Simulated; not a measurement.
# Br: energies, forces and stress near the listed structure

How do energy, forces, pressure and gap of Br change under further strains and shifts, swapped elements, distortions that keep the symmetry? Each case is one self-consistent run.

Method: DFT PBE, scalar-relativistic, plane waves, PAW.

**1. The system as given**

The structure is cubic, space group Pm-3m (No. 221). The conventional cell has a = 4.598 Å, b = 4.598 Å, c = 4.598 Å, α = 90.00°, β = 90.00°, γ = 90.00°. Around Br (site symmetry 4/mmm) lie 8 Br at 3.25 Å.

Structure file:

```
Br
1.0
     4.59764    0.00000    0.00000
     0.00000    4.59764    0.00000
     0.00000    0.00000    4.59764
Br
3
Cartesian
  2.2988 0.0000 0.0000
  0.0000 2.2988 0.0000
  0.0000 0.0000 2.2988
```

The structure comes from the Materials Project (structure only).

**2. Substitution of an element, cell strained: Br → I, first probe**

Against the listed cell: I takes all sites of Br, and lengths are scaled by 1.095 as a first guess of the size; strain xx, yy, zz, yz, xz, xy = +0.3, +0.3, +0.3, +0.0, +0.0, +0.0 %.

The input, input.yaml:

```yaml
crystal:
  lattice:
    - [5.0508787608, 0.0, 0.0]
    - [0.0, 5.0508787608, 0.0]
    - [0.0, 0.0, 5.0508787608]
  atoms:
    - { symbol: I, position: [0.5, 0.0, 0.0] }
    - { symbol: I, position: [0.0, 0.5, 0.0] }
    - { symbol: I, position: [0.0, 0.0, 0.5] }
basis:
  ecutwfc: 420
kpoints:
  mp_grid: { grid: [4, 4, 4] }
hamiltonian:
  xc: pbe
scf:
  occupations: { method: gaussian, width: 0.1 }
output:
  forces: true
  stress: true
  eigenvalues: true
```

Launch:

```console
> dft run input.yaml --threads 1 --pin off --max-ram 2560MiB --backend cpu --events-out ev --progress --plain --runs-dir out
```

The program printed, cut to the lines that bear on the results:

```text
[...]
SCF converged after 6 iterations
Free energy (F): -22537.347386 eV
[...]
E sigma→0 (E₀):  -22537.331065 eV
Entropy (-TS):   -0.032641 eV (-10.880 meV/atom)
Fermi energy:    5.018186 eV
[...]
--- Forces (eV/Å), atoms counted from 1 ---
  atom   1  I      0.00000000    -0.00000000    -0.00000000
  atom   2  I      0.00000000    -0.00000000     0.00000000
  atom   3  I      0.00000000     0.00000000     0.00000000
[...]
--- Stress (GPa, compression-positive) ---
        0.149781      -0.000000       0.000000
       -0.000000       0.149781       0.000000
        0.000000       0.000000       0.149781
  P = ⅓ Tr σ = 0.1498 GPa (1.498 kbar)
--- Band table (eV; the first three rows and the last of 10) ---
[...]
```

Run time: 5.1 s. Hardware: 1 thread of an x86-64 CPU, shared host; peak memory 0.37 GiB.

**3. One element swapped, cell strained: Br → I**

input.yaml: that of step 2 with these lines changed.

```diff
@@ -12,3 +12,3 @@
 kpoints:
-  mp_grid: { grid: [4, 4, 4] }
+  mp_grid: { grid: [8, 8, 8] }
 hamiltonian:
```

Launch:

```console
> dft run input.yaml --threads 1 --pin off --max-ram 2560MiB --backend cpu --events-out ev --progress --plain --runs-dir out
```

The program printed, cut to the lines that bear on the results:

```text
Warning: RAYON_NUM_THREADS=1 ignored (pool sized by the plan → 1); use --threads N
[...]
Pseudopotentials: kind: paw
Pseudopotential: I, paw, valence charge 17, recommended cutoff 420 eV (normal), I.paw
Functional definition: PBE
[...]
Crystal: 3 atoms, lattice volume = 128.855 Å³
Basis set: ecut = 420 eV, 2517 PW (Γ), exchange–correlation on 72×72×72 points (8 copies of the dense FFT grid, shifted against one another)
Bands: 31, of which v1, the nominal top of the filled ones, is band 26 counted from 1 (25 counted from 0)
Symmetry: 48 space group operations
Space group: Pm-3m (ITA 221), of the structure as read, at distance tolerance 5.1e-5 Å
k-points: 35 of 512
[...]
SCF iter   1: F=—  HF=-22537.378546 eV  |F-HF|=—  |Δ(HF+E_count)|=         —  Δρ=7.71e-4  dr2=1.02e-3  ethr=1.77e-3  ⟨swp⟩=9.2  Hψ=5326  notcnv=0
[...]
SCF iter   6: F=-22537.378004 eV  HF=-22537.378004 eV  |F-HF|=4.88e-8  |Δ(HF+E_count)|=   5.84e-8  Δρ=4.95e-6  dr2=3.64e-8  ethr=1.96e-10  ⟨swp⟩=8.3  Hψ=4473  notcnv=0
[...]
SCF converged after 6 iterations
Free energy (F): -22537.378004 eV
[...]
E sigma→0 (E₀):  -22537.365773 eV
Entropy (-TS):   -0.024462 eV (-8.154 meV/atom)
Fermi energy:    5.090017 eV
[...]
--- Forces (eV/Å), atoms counted from 1 ---
  atom   1  I      0.00000000     0.00000000     0.00000000
  atom   2  I      0.00000000     0.00000000     0.00000000
  atom   3  I      0.00000000     0.00000000     0.00000000
[...]
--- Stress (GPa, compression-positive) ---
        0.032704      -0.000000       0.000000
        0.000000       0.032704      -0.000000
        0.000000       0.000000       0.032704
  P = ⅓ Tr σ = 0.0327 GPa (0.327 kbar)
--- Band table (eV; the first three rows and the last of 35) ---
[...]
```

Run time: 12 s. Hardware: 1 thread of an x86-64 CPU, shared host; peak memory 0.42 GiB.

**4. Variant: occupations.method cold, occupations.width 0.15**

input.yaml: that of step 3 with these lines changed.

```diff
@@ -16,6 +16,6 @@
 scf:
-  occupations: { method: gaussian, width: 0.1 }
+  occupations: { method: cold, width: 0.15 }
 output:
   forces: true
+  eigenvalues: true
   stress: true
-  eigenvalues: true
```

Launch:

```console
> dft run input.yaml --threads 1 --pin off --max-ram 2560MiB --backend cpu --events-out ev --progress --plain --runs-dir out
```

The program printed, cut to the lines that bear on the results:

```text
Warning: RAYON_NUM_THREADS=1 ignored (pool sized by the plan → 1); use --threads N
[...]
Pseudopotentials: kind: paw
Pseudopotential: I, paw, valence charge 17, recommended cutoff 420 eV (normal), I.paw
Functional definition: PBE
[...]
Crystal: 3 atoms, lattice volume = 128.855 Å³
Basis set: ecut = 420 eV, 2517 PW (Γ), exchange–correlation on 72×72×72 points (8 copies of the dense FFT grid, shifted against one another)
Bands: 31, of which v1, the nominal top of the filled ones, is band 26 counted from 1 (25 counted from 0)
Symmetry: 48 space group operations
Space group: Pm-3m (ITA 221), of the structure as read, at distance tolerance 5.1e-5 Å
k-points: 35 of 512
[...]
SCF iter   1: F=—  HF=-22537.365588 eV  |F-HF|=—  |Δ(HF+E_count)|=         —  Δρ=9.07e-4  dr2=1.48e-3  ethr=1.77e-3  ⟨swp⟩=9.1  Hψ=5259  notcnv=0
[...]
SCF iter   6: F=-22537.364894 eV  HF=-22537.364894 eV  |F-HF|=3.33e-8  |Δ(HF+E_count)|=   1.93e-8  S|Δr|=    0.00e0  Δρ=4.14e-6  dr2=2.50e-8  ethr=1.96e-10  ⟨swp⟩=7.7  Hψ=4482  notcnv=0
[...]
SCF converged after 6 iterations
Stability not checked: this state was not tested for a lower state beside it, because cold or Methfessel-Paxton smearing, or corrected tetrahedra, fill the levels in a way that the test cannot read (fill_not_monotonic; see scf.lower_state_search)
Free energy (F): -22537.364894 eV
[...]
E sigma→0 (E₀):  -22537.365194 eV
Entropy (-TS):   0.000899 eV (0.300 meV/atom)
Fermi energy:    5.087420 eV
[...]
--- Forces (eV/Å), atoms counted from 1 ---
  atom   1  I     -0.00000000    -0.00000000     0.00000000
  atom   2  I      0.00000000     0.00000000     0.00000000
  atom   3  I      0.00000000     0.00000000     0.00000000
[...]
--- Stress (GPa, compression-positive) ---
        0.010512      -0.000000       0.000000
        0.000000       0.010512      -0.000000
        0.000000       0.000000       0.010512
  P = ⅓ Tr σ = 0.0105 GPa (0.105 kbar)
--- Band table (eV; the first three rows and the last of 35) ---
[...]
```

Run time: 13 s. Hardware: 1 thread of an x86-64 CPU, shared host; peak memory 0.42 GiB.

| run | ending | energy change | pressure (GPa) | gap (eV) | force (eV/Å) | cycles | time |
| --- | --- | --- | --- | --- | --- | --- | --- |
| step 3 | converged | 0 | 0.0 | 0.00 | 0.00 | 6 | 12 s |
| variant | converged | +0.2 meV/atom (σ→0) | 0.0 | 0.00 | 0.00 | 6 | 13 s |

Changing the smearing leaves the energy as it was (+0.2 meV/atom).

**5. A change within the space group**

Against the listed cell: strain xx, yy, zz, yz, xz, xy = -1.5, -1.5, -1.5, +0.0, +0.0, +0.0 %.

The input, input.yaml:

```yaml
crystal:
  lattice:
    - [4.5265148866, 0.0, 0.0]
    - [0.0, 4.5265148866, 0.0]
    - [0.0, 0.0, 4.5265148866]
  atoms:
    - { symbol: Br, position: [0.5, 0.0, 0.0], spin: 1.0 }
    - { symbol: Br, position: [0.0, 0.5, 0.0], spin: 1.0 }
    - { symbol: Br, position: [0.0, 0.0, 0.5], spin: 1.0 }
basis:
  ecutwfc: 420
kpoints:
  mp_grid: { grid: [10, 10, 10] }
hamiltonian:
  xc: pbe
scf:
  occupations: { method: gaussian, width: 0.1 }
output:
  forces: true
  stress: true
  eigenvalues: true
  populations: true
magnetization:
  spin_polarized: true
```

Launch:

```console
> dft run input.yaml --threads 1 --pin off --max-ram 2560MiB --backend cpu --events-out ev --progress --plain --runs-dir out
```

The program printed, cut to the lines that bear on the results:

```text
Warning: RAYON_NUM_THREADS=1 ignored (pool sized by the plan → 1); use --threads N
[...]
Pseudopotentials: kind: paw
Pseudopotential: Br, paw, valence charge 7, recommended cutoff 420 eV (normal), Br.paw
Functional definition: PBE
[...]
Crystal: 3 atoms, lattice volume = 92.745 Å³
Basis set: ecut = 420 eV, 1839 PW (Γ), exchange–correlation on 64×64×64 points (8 copies of the dense FFT grid, shifted against one another)
Bands: 16, of which v1, the nominal top of the filled ones, is band 11 counted from 1 (10 counted from 0)
Symmetry: 48 space group operations
Space group: Pm-3m (ITA 221), of the structure as read, at distance tolerance 4.5e-5 Å
Magnetic group: BNS 221.92 (UNI 1594), of the structure as read, at distance tolerance 4.5e-5 Å
k-points: 56 of 1000
[...]
Starting moments: Σ|m| = 3 μB on 3 of 3 sites
[...]
Free energy (F): -8347.766957 eV
[...]
E sigma→0 (E₀):  -8347.751242 eV
Entropy (-TS):   -0.031430 eV (-10.477 meV/atom)
Fermi energy:    2.721336 eV
[...]
--- Forces (eV/Å), atoms counted from 1 ---
  atom   1  Br     0.00000000    -0.00000000    -0.00000000
  atom   2  Br     0.00000000    -0.00000000    -0.00000000
  atom   3  Br     0.00000000     0.00000000     0.00000000
[...]
--- Stress (GPa, compression-positive) ---
        0.441507       0.000000       0.000000
        0.000000       0.441507       0.000000
       -0.000000       0.000000       0.441507
  P = ⅓ Tr σ = 0.4415 GPa (4.415 kbar)
--- Band table (eV; the first three rows and the last of 112) ---
  k-point 0 ↑: bands = ["-12.7824", "-10.8398", "-10.8398", "-1.2428", "-1.2428", "-1.2428", "1.6614", "1.6614", "1.6614", "3.0161", "3.0161", "3.0161", "7.6098", "10.0339", "10.9131", "10.9131"]
[...]
--- Löwdin populations: 3 sites ---
  site symbol       q [e]    m [muB]
     0     Br      6.9793     0.0876
     1     Br      6.9793     0.0876
     2     Br      6.9793     0.0876
  spilling = 0.002954 (of n_electrons = 21.000000)
```

Wall time 39 s (1 thread of an x86-64 CPU, shared host); peak memory 0.43 GiB.

Per atom:

| atom | moment in the atom's sphere (μB) | Löwdin electrons |
| --- | --- | --- |
| Br1 | 0.08 | 6.98 |
| Br2 | 0.08 | 6.98 |
| Br3 | 0.08 | 6.98 |

**6. Changed: ecutwfc 33.1 Ry, dispersion d3bjatm**

input.yaml: that of step 5 with these lines changed.

```diff
@@ -10,3 +10,3 @@
 basis:
-  ecutwfc: 420
+  ecutwfc: "33.1 Ry"
 kpoints:
@@ -15,2 +15,3 @@
   xc: pbe
+  dispersion: d3bjatm
 scf:
@@ -19,5 +20,4 @@
   forces: true
+  eigenvalues: true
   stress: true
-  eigenvalues: true
-  populations: true
 magnetization:
```

Launch:

```console
> dft run input.yaml --threads 1 --pin off --max-ram 2560MiB --backend cpu --events-out ev --progress --plain --runs-dir out
```

The program printed, cut to the lines that bear on the results:

```text
Warning: RAYON_NUM_THREADS=1 ignored (pool sized by the plan → 1); use --threads N
[...]
Pseudopotentials: kind: paw
Pseudopotential: Br, paw, valence charge 7, recommended cutoff 420 eV (normal), Br.paw
Functional definition: PBE
[...]
Crystal: 3 atoms, lattice volume = 92.745 Å³
Basis set: ecut = 450.3484423711014 eV, 2007 PW (Γ), exchange–correlation on 64×64×64 points (8 copies of the dense FFT grid, shifted against one another)
Bands: 16, of which v1, the nominal top of the filled ones, is band 11 counted from 1 (10 counted from 0)
Symmetry: 48 space group operations
Space group: Pm-3m (ITA 221), of the structure as read, at distance tolerance 4.5e-5 Å
Magnetic group: BNS 221.92 (UNI 1594), of the structure as read, at distance tolerance 4.5e-5 Å
k-points: 56 of 1000
[...]
Starting moments: Σ|m| = 3 μB on 3 of 3 sites
[...]
Spin contamination: 0.0005 ħ² per cell (⟨S²⟩ above its minimum at these occupations)
Per-site moments (μB) at R_I (Å): [(0.08267561685192622, 1.3203008657258957), (0.08267561685192622, 1.3203008657258957), (0.08267561685192636, 1.3203008657258957)]
Free energy (F): -8348.431739 eV
[...]
E sigma→0 (E₀):  -8348.416027 eV
Entropy (-TS):   -0.031425 eV (-10.475 meV/atom)
Fermi energy:    2.721256 eV
[...]
--- Forces (eV/Å), atoms counted from 1 ---
  atom   1  Br    -0.00000000    -0.00000000     0.00000000
  atom   2  Br    -0.00000000    -0.00000000     0.00000000
  atom   3  Br    -0.00000000     0.00000000     0.00000000
[...]
--- Stress (GPa, compression-positive) ---
       -0.699386      -0.000000      -0.000000
       -0.000000      -0.699386       0.000000
        0.000000       0.000000      -0.699386
  P = ⅓ Tr σ = -0.6994 GPa (-6.994 kbar)
--- Band table (eV; the first three rows and the last of 112) ---
  k-point 0 ↑: bands = ["-12.7828", "-10.8402", "-10.8402", "-1.2430", "-1.2430", "-1.2430", "1.6612", "1.6612", "1.6612", "3.0158", "3.0158", "3.0158", "7.6097", "10.0335", "10.9130", "10.9130"]
[...]
```

Run time: 40 s. Hardware: 1 thread of an x86-64 CPU, shared host; peak memory 0.44 GiB.

| run | ending | energy change | pressure (GPa) | gap (eV) | abs. moment (μB) | force (eV/Å) | cycles | time |
| --- | --- | --- | --- | --- | --- | --- | --- | --- |
| step 5 | converged | 0 | 0.4 | 0.00 | 0.26 | 0.00 | 17 | 39 s |
| variant | converged | -221.6 meV/atom (offset of the dispersion model) | -0.7 | 0.00 | 0.26 | 0.00 | 18 | 40 s |

Changing the cutoff and dispersion term moves the energy by -221.6 meV/atom, and the pressure goes from 0.4 to -0.7 GPa.

**7. A change within a subgroup**


input.yaml: that of step 5 with these lines changed.

```diff
@@ -2,5 +2,5 @@
   lattice:
-    - [4.5265148866, 0.0, 0.0]
-    - [0.0, 4.5265148866, 0.0]
-    - [0.0, 0.0, 4.5265148866]
+    - [4.6486282152, 0.1839056153, 0.1839056153]
+    - [0.1839056153, 4.6486282152, 0.1839056153]
+    - [0.1839056153, 0.1839056153, 4.6486282152]
   atoms:
@@ -12,3 +12,3 @@
 kpoints:
-  mp_grid: { grid: [10, 10, 10] }
+  mp_grid: { grid: [9, 9, 9] }
 hamiltonian:
```

Launch:

```console
> dft run input.yaml --threads 1 --pin off --max-ram 2560MiB --backend cpu --events-out ev --progress --plain --runs-dir out
```

The program printed, cut to the lines that bear on the results:

```text
Warning: RAYON_NUM_THREADS=1 ignored (pool sized by the plan → 1); use --threads N
[...]
Pseudopotentials: kind: paw
Pseudopotential: Br, paw, valence charge 7, recommended cutoff 420 eV (normal), Br.paw
Functional definition: PBE
[...]
Crystal: 3 atoms, lattice volume = 99.996 Å³
Basis set: ecut = 420 eV, 1953 PW (Γ), exchange–correlation on 64×64×64 points (8 copies of the dense FFT grid, shifted against one another)
Bands: 16, of which v1, the nominal top of the filled ones, is band 11 counted from 1 (10 counted from 0)
Symmetry: 12 space group operations
Space group: R-3m (ITA 166), of the structure as read, at distance tolerance 4.6e-5 Å
Magnetic group: BNS 166.97 (UNI 1327), of the structure as read, at distance tolerance 4.6e-5 Å
k-points: 85 of 729
[...]
Starting moments: Σ|m| = 3 μB on 3 of 3 sites
[...]
SCF iter   1: F=—  HF=-8347.801372 eV  |F-HF|=—  |Δ(HF+E_count)|=         —  Δρ=1.41e-2 (↑1.41e-2 ↓1.27e-2)  dr2=1.64e-1  dr2_m=1.13e-1  M=1.548 μB ∫|m|=1.560 μB  β_m=0.30  ethr=7.87e-4  ⟨swp⟩=1.0  Hψ=20381  notcnv=0
[...]
WARN: the starting moments were not kept: the SCF closed with an absolute magnetisation of 5.8e-6 μB, where they sum to 3 μB in size (3 sites). That is at most 0.1 of that sum. Measured as dr2_m measures the in/out step, that magnetisation stands 3.4e-12 eV from none, at or under the [...]
Per-site moments (μB) at R_I (Å): [(-3.618665251699002e-7, 1.3022771959337758), (-3.6186652521745415e-7, 1.3022771959337758), (-3.6186652517523634e-7, 1.3022771959337758)]
Free energy (F): -8347.949869 eV
[...]
E sigma→0 (E₀):  -8347.937664 eV
Entropy (-TS):   -0.024410 eV (-8.137 meV/atom)
Fermi energy:    1.819243 eV
[...]
--- Forces (eV/Å), atoms counted from 1 ---
  atom   1  Br    -0.00000000     0.00000000     0.00000000
  atom   2  Br     0.00000000    -0.00000000    -0.00000000
  atom   3  Br     0.00000000    -0.00000000    -0.00000000
[...]
--- Stress (GPa, compression-positive) ---
       -1.499779       2.464877       2.464877
        2.464877      -1.499779       2.464877
        2.464877       2.464877      -1.499779
  P = ⅓ Tr σ = -1.4998 GPa (-14.998 kbar)
--- Band table (eV; the first three rows and the last of 170) ---
  k-point 0 ↑: bands = ["-13.2198", "-11.5523", "-11.5523", "-2.2980", "-1.3900", "-1.3900", "0.6797", "0.6797", "1.5119", "1.6785", "2.4364", "2.4364", "7.1258", "8.9291", "10.1057", "10.1057"]
[...]
--- Löwdin populations: 3 sites ---
  site symbol       q [e]    m [muB]
     0     Br      6.9829    -0.0000
     1     Br      6.9829    -0.0000
     2     Br      6.9829    -0.0000
  spilling = 0.002450 (of n_electrons = 21.000000)
```

Run time: 46 s. Hardware: 1 thread of an x86-64 CPU, shared host; peak memory 0.48 GiB.

Per atom:

| atom | Löwdin electrons |
| --- | --- |
| Br1 | 6.98 |
| Br2 | 6.98 |
| Br3 | 6.98 |

**8. Summary of results**

```
step                                        case  energy (meV/atom)  pressure (GPa)  largest force (eV/Å)  gap on the mesh (eV)
   3  one element swapped, cell strained: Br → I                n/a             0.0                  0.00                  0.00
   5             a change within the space group               +0.0             0.4                  0.00                  0.00
   7                  a change within a subgroup             -62.1*            -1.5                  0.00                  0.00
```

Energies are counted from step 5, with the smearing taken to zero; a star marks another k mesh, which can shift energies by itself, so starred rows don't rank against the others. Other atoms or functionals have another zero of energy (n/a). A gap of 0.00 means none on the mesh at this level.

**Reading.** The distorted cells of the listed formula and level show no gap on the mesh. Spin-orbit coupling is left out for I. 
